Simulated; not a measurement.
# MnPd3 (R-3m): equation of state

How stiff is MnPd3 in PBEsol, and what volume does it want? The cell is scaled to several volumes.

Program: an electronic-structure code. These are calculated values, not measurements. Logs are shortened: lines on timing, memory, paths and dates and some standing lists are left out, and cuts for length are marked.

## 1. The crystal as given

Symmetry: R-3m, No. 166, trigonal system. The conventional cell has a = 2.846 Å, b = 2.846 Å, c = 26.320 Å, α = 90.00°, β = 90.00°, γ = 120.00°. Pd (site symmetry 3m) has 3 Mn at 2.63 Å and 9 Pd at 2.85 Å as nearest neighbours. Pd (site symmetry -3m) has 12 Pd at 2.85 Å as nearest neighbours. Mn (site symmetry -3m) has 6 Pd at 2.63 Å and 6 Mn at 2.85 Å as nearest neighbours.

The cell comes from a database or a generator and needn't be the stable form of this composition.

## 2. Equation of state, PBEsol, collinear spin, ferromagnetic start

Potentials or basis: all-electron LAPW, scalar-relativistic.

This step only gathers the single runs of the series.

Results:

```yaml
Equilibrium_volume: "14.42 Å³/atom (rough: see the caveat)"
Bulk_modulus_at_fixed_shape_and_positions: 164 GPa (rough)
```

Energy against volume, from the lowest point:
```
volume (Å³/atom)  energy (meV/atom)
          14.464               0.00
          14.772               4.18
          15.079              14.19
          15.387              29.42
          15.695              49.27
          16.003              73.20
          16.310             100.73
```

Caveat: the minimum lies near or beyond the end of the volumes run; the cell was scaled at fixed shape and fractional positions, which overstates the stiffness of a crystal with free parameters, most of all of layers and chains.

Run time: the PBEsol equation of state behind this (4 atoms in its input) took 18 min of wall time on 4 threads of Arm Neoverse V1. The host was shared with other jobs. The program was a development build.
